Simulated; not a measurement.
# ZrF: from a guess to a relaxed structure

Where does this trial cell of ZrF go when cell and atoms are let free?

Program: an electronic-structure code. Level of theory: DFT PBE, scalar-relativistic, plane waves, PAW. These are calculated values, not measurements.

## 1. Starting point

The structure is cubic, space group Fm-3m (No. 225). The conventional cell has a = 4.658 Å, b = 4.658 Å, c = 4.658 Å, α = 90.00°, β = 90.00°, γ = 90.00°. Zr (site symmetry m-3m) has 6 F at 2.33 Å as nearest neighbours. F (site symmetry m-3m) has 6 Zr at 2.33 Å as nearest neighbours.

Structure file:

```cif
data_structure
_symmetry_space_group_name_H-M 'P 1'
_symmetry_Int_Tables_number 1
_cell_length_a 3.2934
_cell_length_b 3.2934
_cell_length_c 3.2934
_cell_angle_alpha 60.000
_cell_angle_beta 60.000
_cell_angle_gamma 60.000
_cell_volume 25.26
loop_
_atom_site_label
_atom_site_type_symbol
_atom_site_fract_x
_atom_site_fract_y
_atom_site_fract_z
_atom_site_occupancy
Zr1 Zr 0.50000 0.50000 0.50000 1
F1 F 0.00000 0.00000 0.00000 1
```

A structure generator made this guess: species swapped into a database cell of SmS (Fm-3m, No. 225), with Zr on the Sm sites and F on the S sites. The dimensions are guesses.

## 2. A first look at the guess

input.yaml reads:

```yaml
crystal:
  lattice:
    - [0.0, 2.32878651, 2.32878651]
    - [2.32878651, 0.0, 2.32878651]
    - [2.32878651, 2.32878651, 0.0]
  atoms:
    - { symbol: Zr, position: [0.5, 0.5, 0.5] }
    - { symbol: F, position: [0.0, 0.0, 0.0] }
basis:
  ecutwfc: 420
kpoints:
  mp_grid: { grid: [6, 6, 6] }
hamiltonian:
  xc: pbe
scf:
  occupations: { method: gaussian, width: 0.1 }
  lower_state_search: "off"
output:
  forces: true
  stress: true
  eigenvalues: true
```

Command:

```console
$ dft run input.yaml --threads 1 --pin off --max-ram 2560MiB --backend cpu --events-out ev --progress --plain --runs-dir out
```

The log of the run (excerpt; [...] marks lines left out):

```text
[...]
SCF converged after 6 iterations
Free energy (F): -4991.710943 eV
[...]
E sigma→0 (E₀):  -4991.706613 eV
Entropy (-TS):   -0.008661 eV (-4.330 meV/atom)
Fermi energy:    17.641360 eV
[...]
--- Forces (eV/Å), atoms counted from 1 ---
  atom   1  Zr     0.00000000    -0.00000000    -0.00000000
  atom   2  F     -0.00000000     0.00000000     0.00000000
[...]
--- Stress (GPa, compression-positive) ---
       23.831562       0.000000       0.000000
        0.000000      23.831562      -0.000000
        0.000000       0.000000      23.831562
  P = ⅓ Tr σ = 23.8316 GPa (238.316 kbar)
--- Band table (eV; the first three rows and the last of 16) ---
  k-point 0: bands = ["-32.5274", "-10.6282", "-10.2273", "-10.2273", "-10.2273", "8.3835", "8.3835", "8.3835", "14.7560", "16.6519", "16.6519", "16.6519", "18.6321", "18.6321"]
[...]
```

Run time: 1.4 s. Hardware: 1 thread of Intel Xeon Platinum 8259CL at 2.50GHz (Skylake/Cascade Lake), shared host; peak memory 0.32 GiB.

From the probe: pressure 23.8 GPa, largest force 0.00 eV/Å, gap on this mesh none (metal). A guess like this is first relaxed loosely on the coarse mesh.

## 3. A loose first relaxation

Changes to input.yaml since step 2:

```diff
@@ -21 +21,6 @@
   eigenvalues: true
+relax:
+  adjacent_minimum: "off"
+  f_tol: 0.04
+  max_steps: 70
+  cell: { stress_tol: 0.4 }
```

Command:

```console
$ dft run input.yaml --threads 1 --pin off --max-ram 2560MiB --backend cpu --events-out ev --progress --plain --runs-dir out
```

The log of the run:

```text
Warning: RAYON_NUM_THREADS=1 ignored (pool sized by the plan → 1); use --threads N
Engine: dft, x86_64-unknown-linux-gnu
Pseudopotentials: kind: paw
Pseudopotential: Zr, paw, valence charge 12, recommended cutoff 420 eV (normal), Zr.paw
Pseudopotential: F, paw, valence charge 7, recommended cutoff 420 eV (normal), F.paw
Functional definition: PBE
  parameter kappa = 0.804
  parameter beta = 0.06672455060314922
  exchange = pbe_x(kappa = kappa, mu = beta*pi^2/3)
  correlation = pbe_c(beta = beta)
Crystal: 2 atoms, lattice volume = 25.259 Å³
Basis set: ecut = 420 eV, 531 PW (Γ), exchange–correlation on 48×48×48 points (8 copies of the dense FFT grid, shifted against one another)
Bands: 14, of which v1, the nominal top of the filled ones, is band 10 counted from 1 (9 counted from 0)
Symmetry: 48 space group operations
Space group: Fm-3m (ITA 225), of the structure as read, at distance tolerance 2.9e-5 Å
k-points: 16 of 216
Non-local potential: Zr, projectors of the file, l = 0: 3, l = 1: 2, l = 2: 2, l = 3: 2
Non-local potential: F, projectors of the file, l = 0: 2, l = 1: 2, l = 2: 1
PAW form: soft (Blöchl's): semilocal exchange-correlation on the pseudo side does not see the compensation charge
PAW one-centre angular grid: Zr, 590 points (default); XC on 64 Gauss nodes
PAW one-centre angular grid: F, 110 points (default); XC on 64 Gauss nodes
Initial density: superposition of atomic densities (neutral atoms: chi_scale 0, normalization atom), corrected by the library's trained network
Initial wavefunctions: pseudopotential atomic-orbital guess
Functional: x = pbe(κ = 0.804, μ = 0.2195149727645171), c = pbe(β = 0.06672455060314922)
SCF iter   1: F=—  HF=-4991.711619 eV  |F-HF|=—  |Δ(HF+E_count)|=         —  Δρ=6.80e-3  dr2=1.02e-2  ethr=1.77e-3  ⟨swp⟩=5.0  Hψ=1049  notcnv=0
preconditioner: auto → none  [metal: Δε(μ)=0.068 eV  Ē_g=19.758 eV  σ=0.100 eV  W_gap=0.34  n_scr=8 (ndim 8)  ℏωp=30.5 eV  f_vac=0.000  D(μ)=1.81/eV (n_scr^D=14)  sad-step TF]
SCF iter   2: F=—  HF=-4991.711488 eV  |F-HF|=—  |Δ(HF+E_count)|=   1.31e-4  Δρ=4.24e-3  dr2=4.56e-3  ethr=5.35e-5  ⟨swp⟩=1.0  Hψ=352  notcnv=0
SCF iter   3: F=—  HF=-4991.710910 eV  |F-HF|=—  |Δ(HF+E_count)|=   5.78e-4  Δρ=4.74e-4  dr2=3.87e-5  ethr=2.40e-5  ⟨swp⟩=2.8  Hψ=340  notcnv=0
SCF iter   4: F=—  HF=-4991.710944 eV  |F-HF|=—  |Δ(HF+E_count)|=   3.43e-5  Δρ=1.59e-4  dr2=4.15e-6  ethr=2.03e-7  ⟨swp⟩=2.0  Hψ=371  notcnv=0
SCF iter   5: F=—  HF=-4991.710943 eV  |F-HF|=—  |Δ(HF+E_count)|=   9.03e-7  Δρ=3.52e-5  dr2=1.23e-7  ethr=2.19e-8  ⟨swp⟩=2.0  Hψ=363  notcnv=0
SCF iter   6: F=-4991.710943 eV  HF=-4991.710943 eV  |F-HF|=9.89e-10  |Δ(HF+E_count)|=   2.97e-8  Δρ=5.28e-6  dr2=2.26e-9  ethr=5.26e-10  ⟨swp⟩=4.8  Hψ=787  notcnv=0
SCF 1 converged in 6 iterations: F = -4991.710943 eV  dr2 = 2.26e-9
relax step   1: F+E_penalty+E_count = -4991.71094346 eV  Δ(F+E_penalty+E_count) = +0.000e0 eV  max|allowed force component| = 1.568e-29 eV/Å  Δτ_max = 0.0000 Å  P = +23.832 GPa  Ω = 25.259 Å³  (6 SCF iters, dr2 threshold 1.00e-7 eV, accepted)
Crystal: 2 atoms, lattice volume = 29.136 Å³
Basis set: ecut = 420 eV, 537 PW (Γ), exchange–correlation on 48×48×48 points (8 copies of the dense FFT grid, shifted against one another)
Initial density: handed on by an earlier stage of this run
Initial wavefunctions: those handed on with the density
iter 1 solved again at ethr=1.11e-3 eV; its pass at ethr=3.10e-3 eV (dr2=2.10e-1 eV) is discarded
SCF iter   1: F=—  HF=-4992.035268 eV  |F-HF|=—  |Δ(HF+E_count)|=         —  Δρ=2.34e-2  dr2=2.12e-1  ethr=1.11e-3  ⟨swp⟩=1.0  Hψ=1359  notcnv=0
preconditioner: auto → none  [insulator: Δε(μ)=0.148 eV  Ē_g=9.035 eV  σ=0.100 eV  W_gap=0.61  n_scr=8 (ndim 8)  ℏωp=20.6 eV  f_vac=0.000  D(μ)=1.77/eV (n_scr^D=14)  ε∞_Penn≈6.2]
SCF iter   2: F=—  HF=-4991.979920 eV  |F-HF|=—  |Δ(HF+E_count)|=   5.53e-2  Δρ=8.13e-3  dr2=2.55e-2  ethr=1.11e-3  ⟨swp⟩=2.3  Hψ=352  notcnv=0
SCF iter   3: F=—  HF=-4991.971052 eV  |F-HF|=—  |Δ(HF+E_count)|=   8.87e-3  Δρ=1.53e-3  dr2=7.04e-4  ethr=1.34e-4  ⟨swp⟩=1.7  Hψ=286  notcnv=0
SCF iter   4: F=—  HF=-4991.970890 eV  |F-HF|=—  |Δ(HF+E_count)|=   1.61e-4  Δρ=2.65e-4  dr2=1.05e-5  ethr=3.71e-6  ⟨swp⟩=2.2  Hψ=314  notcnv=0
SCF iter   5: F=—  HF=-4991.970898 eV  |F-HF|=—  |Δ(HF+E_count)|=   7.40e-6  Δρ=7.70e-5  dr2=4.72e-7  ethr=5.50e-8  ⟨swp⟩=2.3  Hψ=362  notcnv=0
SCF iter   6: F=-4991.970898 eV  HF=-4991.970898 eV  |F-HF|=1.04e-9  |Δ(HF+E_count)|=   4.82e-7  Δρ=3.61e-6  dr2=2.51e-9  ethr=1.05e-9  ⟨swp⟩=5.1  Hψ=1015  notcnv=0
SCF 2 converged in 6 iterations: F = -4991.970898 eV  dr2 = 2.51e-9
relax step   2: F+E_penalty+E_count = -4991.97089827 eV  Δ(F+E_penalty+E_count) = -2.600e-1 eV  max|allowed force component| = 8.973e-30 eV/Å  Δτ_max = 0.0000 Å  P = +0.636 GPa  Ω = 29.136 Å³  energy of the carried Pulay correction = -1.018e-2 eV  (6 SCF iters, dr2 threshold 2.00e-7 eV, accepted)
Crystal: 2 atoms, lattice volume = 29.259 Å³
iter 1 solved again at ethr=9.98e-7 eV; its pass at ethr=3.10e-3 eV (dr2=1.90e-4 eV) is discarded
SCF iter   1: F=—  HF=-4991.970921 eV  |F-HF|=—  |Δ(HF+E_count)|=         —  Δρ=6.90e-4  dr2=1.80e-4  ethr=9.98e-7  ⟨swp⟩=1.9  Hψ=1150  notcnv=0
preconditioner: auto → none  [insulator: Δε(μ)=0.264 eV  Ē_g=8.589 eV  σ=0.100 eV  W_gap=0.73  n_scr=8 (ndim 8)  ℏωp=20.6 eV  f_vac=0.000  D(μ)=1.69/eV (n_scr^D=14)  ε∞_Penn≈6.7]
SCF iter   2: F=—  HF=-4991.970881 eV  |F-HF|=—  |Δ(HF+E_count)|=   4.02e-5  Δρ=2.35e-4  dr2=2.21e-5  ethr=9.49e-7  ⟨swp⟩=1.9  Hψ=265  notcnv=0
SCF iter   3: F=—  HF=-4991.970874 eV  |F-HF|=—  |Δ(HF+E_count)|=   7.46e-6  Δρ=4.12e-5  dr2=5.63e-7  ethr=1.16e-7  ⟨swp⟩=2.1  Hψ=263  notcnv=0
iter 4 did not close the SCF: its close was put off for the readings that it lacked (scf_convergence_deferred on its scf_iter line)
SCF iter   4: F=-4991.970874 eV  HF=-4991.970874 eV  |F-HF|=2.43e-9  |Δ(HF+E_count)|=   1.46e-7  Δρ=7.13e-6  dr2=8.19e-9  ethr=2.96e-9  ⟨swp⟩=2.5  Hψ=323  notcnv=0
iter 5 did not close the SCF: its close was put off for the readings that it lacked (scf_convergence_deferred on its scf_iter line)
SCF iter   5: F=-4991.970874 eV  HF=-4991.970874 eV  |F-HF|=2.76e-10  |Δ(HF+E_count)|=  1.82e-11  Δρ=2.09e-6  dr2=3.60e-10  ethr=4.31e-11  ⟨swp⟩=2.0  Hψ=360  notcnv=0
SCF iter   6: F=-4991.970874 eV  HF=-4991.970874 eV  |F-HF|=9.09e-13  |Δ(HF+E_count)|=  3.18e-10  Δρ=7.95e-8  dr2=5.77e-13  ethr=1.90e-12  ⟨swp⟩=1.0  Hψ=660  notcnv=0
SCF 3 converged in 6 iterations: F = -4991.970874 eV  dr2 = 5.77e-13
relax step   3: F+E_penalty+E_count = -4991.97087362 eV  Δ(F+E_penalty+E_count) = +2.464e-5 eV  max|allowed force component| = 4.947e-30 eV/Å  Δτ_max = 0.0000 Å  P = +0.081 GPa  Ω = 29.259 Å³  energy of the carried Pulay correction = -1.048e-2 eV  (6 SCF iters, dr2 threshold 2.00e-7 eV, accepted)
Initial wavefunctions: pseudopotential atomic-orbital guess (no wavefunctions were taken with the density)
iter 1 solved again at ethr=1.33e-6 eV; its pass at ethr=3.10e-3 eV (dr2=2.53e-4 eV) is discarded
SCF iter   1: F=—  HF=-4991.999579 eV  |F-HF|=—  |Δ(HF+E_count)|=         —  Δρ=2.29e-3  dr2=2.51e-4  ethr=1.33e-6  ⟨swp⟩=2.0  Hψ=1532  notcnv=0
preconditioner: auto → none  [insulator: Δε(μ)=0.267 eV  Ē_g=8.580 eV  σ=0.100 eV  W_gap=0.73  n_scr=8 (ndim 8)  ℏωp=20.6 eV  f_vac=0.000  D(μ)=1.69/eV (n_scr^D=14)  ε∞_Penn≈6.8]
SCF iter   2: F=—  HF=-4991.999718 eV  |F-HF|=—  |Δ(HF+E_count)|=   1.40e-4  Δρ=8.86e-4  dr2=2.86e-5  ethr=1.32e-6  ⟨swp⟩=2.0  Hψ=289  notcnv=0
SCF iter   3: F=—  HF=-4991.999801 eV  |F-HF|=—  |Δ(HF+E_count)|=   8.30e-5  Δρ=2.14e-4  dr2=1.67e-6  ethr=1.51e-7  ⟨swp⟩=2.1  Hψ=286  notcnv=0
SCF iter   4: F=—  HF=-4991.999812 eV  |F-HF|=—  |Δ(HF+E_count)|=   1.02e-5  Δρ=1.44e-5  dr2=1.99e-8  ethr=8.79e-9  ⟨swp⟩=2.4  Hψ=357  notcnv=0
SCF iter   5: F=—  HF=-4991.999812 eV  |F-HF|=—  |Δ(HF+E_count)|=   2.51e-8  Δρ=4.12e-6  dr2=1.97e-9  ethr=1.05e-10  ⟨swp⟩=2.0  Hψ=369  notcnv=0
SCF iter   6: F=-4991.999812 eV  HF=-4991.999812 eV  |F-HF|=6.91e-11  |Δ(HF+E_count)|=   2.84e-9  Δρ=7.25e-7  dr2=6.88e-11  ethr=6.74e-12  ⟨swp⟩=3.9  Hψ=635  notcnv=0
SCF 4 converged in 6 iterations: F = -4991.999812 eV  dr2 = 6.88e-11
relax step   4: F+E_penalty+E_count = -4991.99981154 eV  Δ(F+E_penalty+E_count) = -2.894e-2 eV  max|allowed force component| = 8.217e-30 eV/Å  Δτ_max = 0.0000 Å  P = +1.793 GPa  Ω = 29.259 Å³  stress off target by 1.79e0 GPa  SCF on the basis re-selected at this cell (its energy is not comparable with the rows above)  (6 SCF iters)
basis re-selected at this cell: Δ(F+E_penalty+E_count) = -2.894e-2 eV, ΔP = +1.712 GPa vs the last step (what re-selecting the basis moved, of the pressure what is left beyond the Pulay correction that the steps carried, after the strain that the cell walked since its last selection, with what the two solves' SCF thresholds leave and, on support functions, any second-order correction that the steps lacked; it is no measure of the basis error at this ecutwfc). This SCF's stress stands 1.79e0 GPa from its target on what of the cell is left free (relax.cell.stress_tol is 4.00e-1 GPa) and its largest allowed force component is 8.22e-30 eV/Å (relax.f_tol is 4.00e-2 eV/Å): not within both, so this SCF does not close the relaxation
Crystal: 2 atoms, lattice volume = 29.661 Å³
Basis set: ecut = 420 eV, 561 PW (Γ), exchange–correlation on 48×48×48 points (8 copies of the dense FFT grid, shifted against one another)
iter 1 solved again at ethr=9.64e-6 eV; its pass at ethr=3.10e-3 eV (dr2=1.83e-3 eV) is discarded
SCF iter   1: F=—  HF=-4992.001735 eV  |F-HF|=—  |Δ(HF+E_count)|=         —  Δρ=2.29e-3  dr2=1.98e-3  ethr=9.64e-6  ⟨swp⟩=1.0  Hψ=1163  notcnv=0
preconditioner: auto → none  [insulator: Δε(μ)=0.225 eV  Ē_g=8.509 eV  σ=0.100 eV  W_gap=0.70  n_scr=8 (ndim 8)  ℏωp=20.5 eV  f_vac=0.000  D(μ)=1.63/eV (n_scr^D=14)  ε∞_Penn≈6.8]
SCF iter   2: F=—  HF=-4992.001238 eV  |F-HF|=—  |Δ(HF+E_count)|=   4.97e-4  Δρ=7.32e-4  dr2=2.26e-4  ethr=9.64e-6  ⟨swp⟩=2.1  Hψ=264  notcnv=0
SCF iter   3: F=—  HF=-4992.001162 eV  |F-HF|=—  |Δ(HF+E_count)|=   7.63e-5  Δρ=1.46e-4  dr2=7.10e-6  ethr=1.19e-6  ⟨swp⟩=2.0  Hψ=252  notcnv=0
SCF iter   4: F=—  HF=-4992.001168 eV  |F-HF|=—  |Δ(HF+E_count)|=   5.48e-6  Δρ=2.21e-5  dr2=8.70e-8  ethr=3.73e-8  ⟨swp⟩=2.3  Hψ=357  notcnv=0
iter 5 did not close the SCF: its close was put off for the readings that it lacked (scf_convergence_deferred on its scf_iter line)
SCF iter   5: F=-4992.001168 eV  HF=-4992.001168 eV  |F-HF|=2.41e-9  |Δ(HF+E_count)|=   8.13e-9  Δρ=6.92e-6  dr2=3.78e-9  ethr=4.58e-10  ⟨swp⟩=2.0  Hψ=362  notcnv=0
SCF iter   6: F=-4992.001168 eV  HF=-4992.001168 eV  |F-HF|=1.09e-11  |Δ(HF+E_count)|=   2.79e-9  Δρ=3.33e-7  dr2=2.21e-11  ethr=1.99e-11  ⟨swp⟩=2.0  Hψ=569  notcnv=0
SCF 5 converged in 6 iterations: F = -4992.001168 eV  dr2 = 2.21e-11
relax step   5: F+E_penalty+E_count = -4992.00116765 eV  Δ(F+E_penalty+E_count) = -1.356e-3 eV  max|allowed force component| = 3.616e-30 eV/Å  Δτ_max = 0.0000 Å  P = +0.264 GPa  Ω = 29.661 Å³  energy of the carried Pulay correction = -1.200e-3 eV  (6 SCF iters, dr2 threshold 2.00e-7 eV, accepted)
iter 1 solved again at ethr=5.28e-8 eV; its pass at ethr=3.10e-3 eV (dr2=1.00e-5 eV) is discarded
SCF iter   1: F=—  HF=-4992.002605 eV  |F-HF|=—  |Δ(HF+E_count)|=         —  Δρ=1.52e-4  dr2=9.89e-7  ethr=5.28e-8  ⟨swp⟩=2.8  Hψ=1678  notcnv=0
preconditioner: auto → none  [insulator: Δε(μ)=0.237 eV  Ē_g=8.470 eV  σ=0.100 eV  W_gap=0.71  n_scr=8 (ndim 8)  ℏωp=20.5 eV  f_vac=0.000  D(μ)=1.64/eV (n_scr^D=14)  ε∞_Penn≈6.8]
SCF iter   2: F=—  HF=-4992.002613 eV  |F-HF|=—  |Δ(HF+E_count)|=   8.36e-6  Δρ=6.20e-5  dr2=1.40e-7  ethr=5.21e-9  ⟨swp⟩=2.0  Hψ=297  notcnv=0
SCF iter   3: F=—  HF=-4992.002613 eV  |F-HF|=—  |Δ(HF+E_count)|=   2.35e-7  Δρ=1.21e-5  dr2=5.80e-9  ethr=7.35e-10  ⟨swp⟩=2.1  Hψ=300  notcnv=0
iter 4 did not close the SCF: its close was put off for the readings that it lacked (scf_convergence_deferred on its scf_iter line)
SCF iter   4: F=-4992.002613 eV  HF=-4992.002613 eV  |F-HF|=6.73e-11  |Δ(HF+E_count)|=   1.25e-8  Δρ=1.00e-6  dr2=1.17e-10  ethr=3.05e-11  ⟨swp⟩=2.2  Hψ=350  notcnv=0
iter 5 did not close the SCF: its close was put off for the readings that it lacked (scf_convergence_deferred on its scf_iter line)
SCF iter   5: F=-4992.002613 eV  HF=-4992.002613 eV  |F-HF|=8.19e-12  |Δ(HF+E_count)|=  9.09e-11  Δρ=2.95e-7  dr2=1.10e-11  ethr=1.00e-12  ⟨swp⟩=2.5  Hψ=379  notcnv=0
SCF iter   6: F=-4992.002613 eV  HF=-4992.002613 eV  |F-HF|=1.82e-12  |Δ(HF+E_count)|=  1.27e-11  Δρ=2.38e-8  dr2=5.84e-14  ethr=1.00e-12  ⟨swp⟩=1.9  Hψ=537  notcnv=0
SCF 6 converged in 6 iterations: F = -4992.002613 eV  dr2 = 5.84e-14
relax step   6: F+E_penalty+E_count = -4992.00261344 eV  Δ(F+E_penalty+E_count) = -1.446e-3 eV  max|allowed force component| = 1.279e-29 eV/Å  Δτ_max = 0.0000 Å  P = +0.295 GPa  Ω = 29.661 Å³  stress off target by 2.95e-1 GPa  SCF on the basis re-selected at this cell (its energy is not comparable with the rows above)  (6 SCF iters)
basis re-selected at this cell: Δ(F+E_penalty+E_count) = -1.446e-3 eV, ΔP = +0.031 GPa vs the last step (what re-selecting the basis moved, of the pressure what is left beyond the Pulay correction that the steps carried, after the strain that the cell walked since its last selection, with what the two solves' SCF thresholds leave and, on support functions, any second-order correction that the steps lacked; it is no measure of the basis error at this ecutwfc). This SCF's stress stands 2.95e-1 GPa from its target on what of the cell is left free (relax.cell.stress_tol is 4.00e-1 GPa) and its largest allowed force component is 1.28e-29 eV/Å (relax.f_tol is 4.00e-2 eV/Å): within both
SCF converged after 6 iterations
Free energy (F): -4992.002613 eV
Harris-Foulkes:  -4992.002613 eV  (|F-HF|=1.82e-12)
Internal energy: -4991.994407 eV  (E = F + TS)
E sigma→0 (E₀):  -4991.998510 eV
Entropy (-TS):   -0.008206 eV (-4.103 meV/atom)
Fermi energy:    14.534630 eV
--- Per-component energies (eV) ---
  E_band       = -103.471672
  E_kinetic    = 539.474423
  E_local      = -1092.914273  (includes V_loc(G=0)·N_el)
  E_nonlocal   = 154.456767
  E_hartree    = 367.210348
  E_xc         = -240.927384
  E_vxc        = -292.614478  (∫ρ·V_xc dr)
  E_paw        = -3154.491555  (= ΣΔE_a)
  E_vpaw       = -146.296889  (= ΣTr[D̂ρ^β])
  E_aug_tail   = 0.002087  (compensation charges beyond the density's cutoff)
  E_ewald      = -1564.804820
  E_smearing   = -0.008206  (= −TS)
  E_closure    = 0.000000  (closes the sum)
  Σ components = -4992.002613   (vs F -4992.002613, Δ=0.00e0)
--- Forces (eV/Å), atoms counted from 1 ---
  atom   1  Zr     0.00000000    -0.00000000     0.00000000
  atom   2  F     -0.00000000     0.00000000    -0.00000000
  max |Σ_I F_I| component: 2.49e-29 eV/Å
--- Stress (GPa, compression-positive) ---
        0.295032       0.000000       0.000000
        0.000000       0.295032       0.000000
        0.000000       0.000000       0.295032
  P = ⅓ Tr σ = 0.2950 GPa (2.950 kbar)
--- Band table (eV; the first three rows and the last of 16) ---
  k-point 0: bands = ["-35.6986", "-13.4988", "-13.4988", "-13.4988", "-12.4443", "6.3960", "6.3960", "6.3960", "11.4519", "13.9147", "13.9147", "13.9147", "15.5426", "15.5426"]
  k-point 1: bands = ["-35.6844", "-13.8794", "-13.5112", "-13.5112", "-12.1065", "5.8958", "6.1762", "6.1762", "12.4678", "13.7802", "14.3367", "14.3367", "16.0248", "16.0248"]
  k-point 2: bands = ["-35.6558", "-14.3753", "-13.5360", "-13.5360", "-11.6965", "5.1215", "5.7797", "5.7797", "13.5699", "14.9600", "15.2614", "15.2614", "17.1636", "17.1636"]
  k-point 15: bands = ["-35.6236", "-13.9077", "-13.8823", "-13.7446", "-12.0868", "5.7264", "5.8203", "6.0233", "12.5789", "15.0486", "15.2066", "17.3598", "17.5353", "20.8027"]
--- Relaxed structure (4 steps of the walk, 4 accepted, 2 SCFs on fresh bases) ---
  F+E_penalty+E_count = -4992.00261344 eV   max|allowed force component| = 1.279e-29 eV/Å   (the final SCF, on the basis selected at the relaxed cell)
  cell:  # Å, volume = 29.6607 Å³
    - [1.4659942644956713e-32, 2.456880190782043, 2.456880190782043]
    - [2.456880190782043, 1.1870624532886446e-32, 2.456880190782043]
    - [2.456880190782043, 2.456880190782043, 3.741515760717629e-33]
  atoms:
    - { symbol: Zr, position: [0.5, 0.5, 0.5] }
    - { symbol: F, position: [-2.1536721129219318e-36, 9.045422874242345e-36, 2.02445178613557e-35] }
```

Wall time 5.6 s (1 thread of Intel Xeon Platinum 8259CL at 2.50GHz (Skylake/Cascade Lake), shared host); peak memory 0.35 GiB.

Relaxation path:

| step | energy from step 1 (eV/cell) | largest force component (eV/Å) | pressure (GPa) | volume (Å³) |
| --- | --- | --- | --- | --- |
| 1 | 0.0000 | 0.0000 | 23.83 | 25.26 |
| 2 | -0.2600 | 0.0000 | 0.64 | 29.14 |
| 3 | -0.2599 | 0.0000 | 0.08 | 29.26 |
| 4 | -0.2889 | 0.0000 | 1.79 | 29.26 |
| 5 | -0.2902 | 0.0000 | 0.26 | 29.66 |
| 6 | -0.2917 | 0.0000 | 0.30 | 29.66 |

Step 1 is the start. Steps 4, 6 each repeat the geometry before them on a plane-wave basis chosen anew, so the energy can jump there without any move.

Lengths and angles in the start's conventional setting:

|  | before | after | change |
| --- | --- | --- | --- |
| a (Å) | 4.658 | 4.914 | +5.5 % |
| b (Å) | 4.658 | 4.914 | +5.5 % |
| c (Å) | 4.658 | 4.914 | +5.5 % |
| volume (Å³/atom) | 12.63 | 14.83 | +17.4 % |
| shortest distance (Å) | 2.329 | 2.457 | +5.5 % |
| space group (0.01 Å) | Fm-3m | Fm-3m | same |

Forces and stress were held to the start's 48 operations: a distortion of lower symmetry was not tested.

(Continued in part 2 of 2.)
